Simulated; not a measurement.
# C5H15NbO5: single points with varied inputs, part 2 of 2

Gaussian basis; the settings change from run to run.

## (8) PBE0-DH/def2-TZVPD

Set apart from the defaults: atoms shaken by 0.15 Å.

in.yaml

```yaml
crystal:
  periodic: [false, false, false]
  atoms:
    - {symbol: C, position_ang: [-0.894392, -2.761484, -0.893650]}
    - {symbol: O, position_ang: [0.261118, -1.994252, -0.946186]}
    - {symbol: Nb, position_ang: [0.665186, -0.139751, -0.238263]}
    - {symbol: O, position_ang: [-1.274620, -0.113661, 0.004027]}
    - {symbol: C, position_ang: [-2.485994, 0.154735, 1.034320]}
    - {symbol: O, position_ang: [0.161915, 1.209369, -1.657440]}
    - {symbol: C, position_ang: [-0.617503, 2.072330, -2.162977]}
    - {symbol: O, position_ang: [0.975647, 0.394275, 1.374284]}
    - {symbol: C, position_ang: [0.298710, 0.668730, 2.440219]}
    - {symbol: O, position_ang: [2.413184, -0.218167, -0.538821]}
    - {symbol: C, position_ang: [3.451729, 0.118035, -0.250298]}
    - {symbol: H, position_ang: [-1.625020, -2.424357, -0.674103]}
    - {symbol: H, position_ang: [-1.043142, -3.071138, -2.010931]}
    - {symbol: H, position_ang: [-0.510438, -3.705866, -0.227898]}
    - {symbol: H, position_ang: [-2.545735, -0.636582, 1.766862]}
    - {symbol: H, position_ang: [-3.223461, -0.255043, 0.448506]}
    - {symbol: H, position_ang: [-2.666124, 1.240646, 1.012758]}
    - {symbol: H, position_ang: [-2.071980, 1.626654, -1.720439]}
    - {symbol: H, position_ang: [-0.693288, 1.793117, -3.274033]}
    - {symbol: H, position_ang: [-0.556559, 2.818150, -2.034229]}
    - {symbol: H, position_ang: [-0.082875, -0.126242, 3.030999]}
    - {symbol: H, position_ang: [1.007841, 1.133295, 3.545935]}
    - {symbol: H, position_ang: [-0.686635, 1.609422, 2.451668]}
    - {symbol: H, position_ang: [4.060817, -1.077315, 0.242999]}
    - {symbol: H, position_ang: [3.553518, 0.158810, 0.896758]}
    - {symbol: H, position_ang: [4.437430, 0.594255, -0.327487]}
basis:
  gaussian: {orbitals: def2-TZVPD}
hamiltonian: {xc: {name: PBE0-DH}}
output: {forces: true}
```

Run with:

```sh
> dft run in.yaml --threads 11 --pin off --events-out ev --progress --plain --max-ram 174080MiB --backend cuda --devices 0, --max-vram 75GiB
```

Log (excerpt; [...] marks lines left out):

```text
Functional definition: PBE0-DH
  name "PBE0-DH"
  cite "Brémond & Adamo, J. Chem. Phys. 135, 024106 (2011) doi:10.1063/1.3604569"
  cite "Perdew, Burke & Ernzerhof, Phys. Rev. Lett. 77, 3865 (1996) doi:10.1103/PhysRevLett.77.3865"
[...]
3921 factors; integrals over basis functions are off by at most 1.1e-3 eV
[...]
mean field -17179.52644828 eV, -631.3359522729 hartree, gradient 4.0e-6 eV, S^2 0.000000; 0 other end points of the search recorded, 0 dependent functions left out
10 core orbitals not correlated: weight in the atoms' cores, before any rotation towards them, 1.000 or more for the frozen orbitals, at most 0.000 for the correlated occupied ones
reference -17179.52649229 eV, -631.3359538903 hartree; 39, 39 occupied and 511, 511 virtual orbitals, 3921 factors
second order -85.17987453 eV of doubles, -0.00000000 eV of singles
[...]
Atom 16 at    -2.666124     1.240646     1.012758 Å, force     0.430103    -0.722372     1.238502 eV/Å
Atom 17 at    -2.071980     1.626654    -1.720439 Å, force     3.272594     1.521176    -0.998087 eV/Å
Atom 18 at    -0.693288     1.793117    -3.274033 Å, force    -0.339324     1.060154     1.217945 eV/Å
Atom 19 at    -0.556559     2.818150    -2.034229 Å, force     2.753248    31.639371     6.110509 eV/Å
Atom 20 at    -0.082875    -0.126242     3.030999 Å, force    -0.744795    -1.305255    -0.436995 eV/Å
Atom 21 at     1.007841     1.133295     3.545935 Å, force    -1.415995    -0.888282    -3.774518 eV/Å
Atom 22 at    -0.686635     1.609422     2.451668 Å, force     3.351542    -3.039435    -0.744492 eV/Å
Atom 23 at     4.060817    -1.077315     0.242999 Å, force    -0.225179     1.875928    -1.791971 eV/Å
Atom 24 at     3.553518     0.158810     0.896758 Å, force    -0.803600     1.329794    -0.031117 eV/Å
Atom 25 at     4.437430     0.594255    -0.327487 Å, force    -1.011250     0.867305    -2.999702 eV/Å
Dipole moment:    -0.126856     0.235866     0.727608 e Å
```

It took 33 s on 1 × H100 with 11 threads of AMD EPYC 7R13, shared host; peak host memory 6 GiB.

Largest force 34.619 eV/Å, dipole 3.72 D.

## (9) BLYP/def2-SVP

Options: charge +1, multiplicity 2, restricted open-shell orbitals, atoms shaken by 0.15 Å, a grid of angular degree 23, D4 dispersion.

in.yaml

```yaml
crystal:
  periodic: [false, false, false]
  atoms:
    - {symbol: C, position_ang: [-0.678406, -2.536778, -0.693732]}
    - {symbol: O, position_ang: [0.369281, -2.095697, -0.983354]}
    - {symbol: Nb, position_ang: [0.496692, -0.149358, -0.301430]}
    - {symbol: O, position_ang: [-1.342937, 0.069660, 0.080272]}
    - {symbol: C, position_ang: [-2.524221, 0.138886, 0.717606]}
    - {symbol: O, position_ang: [0.266142, 1.282469, -1.489864]}
    - {symbol: C, position_ang: [-0.974610, 2.009828, -2.486663]}
    - {symbol: O, position_ang: [1.270941, 0.356296, 1.492834]}
    - {symbol: C, position_ang: [0.074606, 0.716500, 2.838339]}
    - {symbol: O, position_ang: [2.424393, -0.208700, -0.676422]}
    - {symbol: C, position_ang: [3.513839, 0.045227, -0.180962]}
    - {symbol: H, position_ang: [-1.607003, -2.382363, -0.839458]}
    - {symbol: H, position_ang: [-0.925928, -2.801694, -1.897968]}
    - {symbol: H, position_ang: [-0.430541, -3.730077, -0.391635]}
    - {symbol: H, position_ang: [-2.599149, -0.301398, 1.560220]}
    - {symbol: H, position_ang: [-3.351128, -0.255359, 0.331601]}
    - {symbol: H, position_ang: [-2.556744, 1.225184, 1.540416]}
    - {symbol: H, position_ang: [-1.719490, 1.709909, -1.785909]}
    - {symbol: H, position_ang: [-1.088006, 1.885676, -3.480854]}
    - {symbol: H, position_ang: [-0.776070, 2.801270, -2.238431]}
    - {symbol: H, position_ang: [-0.296176, -0.049483, 3.080639]}
    - {symbol: H, position_ang: [0.872505, 1.219884, 3.467255]}
    - {symbol: H, position_ang: [-0.643702, 1.639630, 2.016198]}
    - {symbol: H, position_ang: [3.784691, -0.910977, 0.192666]}
    - {symbol: H, position_ang: [3.565014, 0.454945, 0.850931]}
    - {symbol: H, position_ang: [3.838811, 0.842473, -0.658018]}
basis:
  gaussian: {orbitals: def2-SVP, final_grid: {core_spheres: 8, valence_spheres: 7, degree: 23}}
total_charge: 1
magnetization: {spin_polarized: false, initial_magnetization: 1}
hamiltonian: {xc: {name: BLYP}, dispersion: d4}
```

Run with:

```sh
> dft run in.yaml --threads 11 --pin off --events-out ev --progress --plain --max-ram 174080MiB --backend cpu
```

Log (excerpt; [...] marks lines left out):

```text
Functional definition: BLYP
  name "BLYP"
  cite "Becke, Phys. Rev. A 38, 3098 (1988) doi:10.1103/PhysRevA.38.3098"
  cite "Lee, Yang & Parr, Phys. Rev. B 37, 785 (1988) doi:10.1103/PhysRevB.37.785"
[...]
2652 factors; their error is unknown
[...]
mean field -17179.41257628 eV, -631.3317675544 hartree, gradient 1.2e-5 eV, S^2 0.750000; 10 other end points of the search recorded, 0 dependent functions left out
reference -17179.41320153 eV, -631.3317905317 hartree; 49, 48 occupied and 197, 198 virtual orbitals, 2652 factors
Total energy: -17180.68066709 eV, -631.3783690318 hartree
```

Wall time 24 s (11 threads of AMD EPYC 7R13, shared host); peak memory 0.62 GiB.

## (10) BHLYP/def2-SVP

in.yaml

```yaml
crystal:
  periodic: [false, false, false]
  atoms:
    - {symbol: C, position_ang: [-0.789526, -2.801824, -0.946760]}
    - {symbol: O, position_ang: [0.271035, -1.899642, -0.865628]}
    - {symbol: Nb, position_ang: [0.522090, -0.086643, -0.381524]}
    - {symbol: O, position_ang: [-1.313007, 0.035475, 0.143641]}
    - {symbol: C, position_ang: [-2.502494, 0.168431, 0.840160]}
    - {symbol: O, position_ang: [0.230325, 1.204993, -1.733313]}
    - {symbol: C, position_ang: [-0.849339, 1.920081, -2.251807]}
    - {symbol: O, position_ang: [1.001957, 0.419668, 1.413504]}
    - {symbol: C, position_ang: [0.284151, 0.739940, 2.564837]}
    - {symbol: O, position_ang: [2.384644, -0.145742, -0.655647]}
    - {symbol: C, position_ang: [3.631752, 0.005343, -0.072869]}
    - {symbol: H, position_ang: [-1.723917, -2.348082, -0.597803]}
    - {symbol: H, position_ang: [-0.923189, -3.126861, -1.983697]}
    - {symbol: H, position_ang: [-0.574903, -3.683886, -0.334712]}
    - {symbol: H, position_ang: [-2.500918, -0.438621, 1.752792]}
    - {symbol: H, position_ang: [-3.344759, -0.157393, 0.218579]}
    - {symbol: H, position_ang: [-2.679523, 1.211888, 1.126511]}
    - {symbol: H, position_ang: [-1.777145, 1.673270, -1.723383]}
    - {symbol: H, position_ang: [-0.975689, 1.683896, -3.313329]}
    - {symbol: H, position_ang: [-0.663677, 2.994976, -2.157992]}
    - {symbol: H, position_ang: [-0.223788, -0.138718, 2.979511]}
    - {symbol: H, position_ang: [0.975517, 1.119437, 3.324586]}
    - {symbol: H, position_ang: [-0.468353, 1.513658, 2.375504]}
    - {symbol: H, position_ang: [4.191874, -0.934742, -0.124088]}
    - {symbol: H, position_ang: [3.518150, 0.295755, 0.978829]}
    - {symbol: H, position_ang: [4.204235, 0.778945, -0.596102]}
basis:
  gaussian: {orbitals: def2-SVP}
hamiltonian: {xc: {name: BHLYP}}
```

Launched as before.

Log:

```text
Functional definition: BHLYP
  name "BHLYP"
  cite "Becke, J. Chem. Phys. 98, 1372 (1993) doi:10.1063/1.464304"
  cite "Becke, Phys. Rev. A 38, 3098 (1988) doi:10.1103/PhysRevA.38.3098"
  cite "Lee, Yang & Parr, Phys. Rev. B 37, 785 (1988) doi:10.1103/PhysRevB.37.785"
  parameter a = 0.5
  exchange = (1 - a)*b88_x + a*exact_x
  correlation = lyp_c
2831 factors; their error is unknown
mean field evaluation 1: about -17180.7215 eV, gradient 8.9e1 eV
mean field evaluation 2: about -17150.5914 eV, gradient 1.6e2 eV
mean field evaluation 4: about -17196.4619 eV, gradient 5.5e0 eV
mean field evaluation 8: about -17196.5263 eV, gradient 5.0e-1 eV
mean field evaluation 16: about -17196.6654 eV, gradient 6.3e-4 eV
mean field -17196.66543373 eV, -631.9657983710 hartree, gradient 5.1e-5 eV, S^2 0.000000; 0 other end points of the search recorded, 0 dependent functions left out
reference -17196.66569876 eV, -631.9658081106 hartree; 49, 49 occupied and 197, 197 virtual orbitals, 2831 factors
Total energy: -17196.66569876 eV, -631.9658081106 hartree
```

It took 4.4 s on 11 threads of AMD EPYC 7R13, shared host; peak memory 1 GiB.

## (11) All runs side by side

| level | charge | multiplicity | geometry | functions | energy (eV) | time |
| --- | --- | --- | --- | --- | --- | --- |
| B3LYP5/x2c-TZVPPall | 0 | 1 | relaxed | 599 | -119609.723 | 24 s |
| wB97M-V/cc-pVTZ-DK | 0 | 1 | relaxed | 587 | -119601.621 | 39 s |
| BLYP/def2-mTZVPP | 0 | 3 | shaken | 323 | -17209.280 | 46 s |
| B2PLYP/def2-mTZVPP | 0 | 3 | relaxed | 323 | -17203.110 | 73 s |
| wB97/def2-mTZVPP | -1 | 2 | relaxed | 323 | -17221.930 | 36 s |
| rPW86-PBE/x2c-TZVPPall | 0 | 1 | relaxed | 599 | -119685.282 | 28 s |
| PBE0-DH/def2-TZVPD | 0 | 1 | shaken | 560 | -17190.174 | 33 s |
| BLYP/def2-SVP | 1 | 2 | shaken | 246 | -17180.681 | 24 s |
| BHLYP/def2-SVP | 0 | 1 | relaxed | 246 | -17196.666 | 4.4 s |

## (12) Results

The summary covers parts 1 to 2.

| quantity | value |
| --- | --- |
| runs | 9 |
| quickest | BHLYP/def2-SVP, 4.4 s |
| slowest | B2PLYP/def2-mTZVPP, 73 s |
| spread of total energies, same state and geometry | 102488.6 eV |
| dipole, same state and geometry | 2.58 to 2.74 D |

**Reading.** B2PLYP/def2-mTZVPP took 17 times as long as BHLYP/def2-SVP. The jobs differ in tasks and options as well as level. The totals spread over 102489 eV; they can't be compared across methods or bases. Some of these runs are scalar-relativistic and others not, which shifts the totals of all-electron atoms past neon by eV; core potentials, where a basis has them, take the core out of the total altogether. At the PBE0-D4/def2-TZVP geometry and in the same state, runs without warnings or point charges leave forces up to 0.68 eV/Å (rPW86-PBE/x2c-TZVPPall), against 34.6 eV/Å where the atoms were moved.
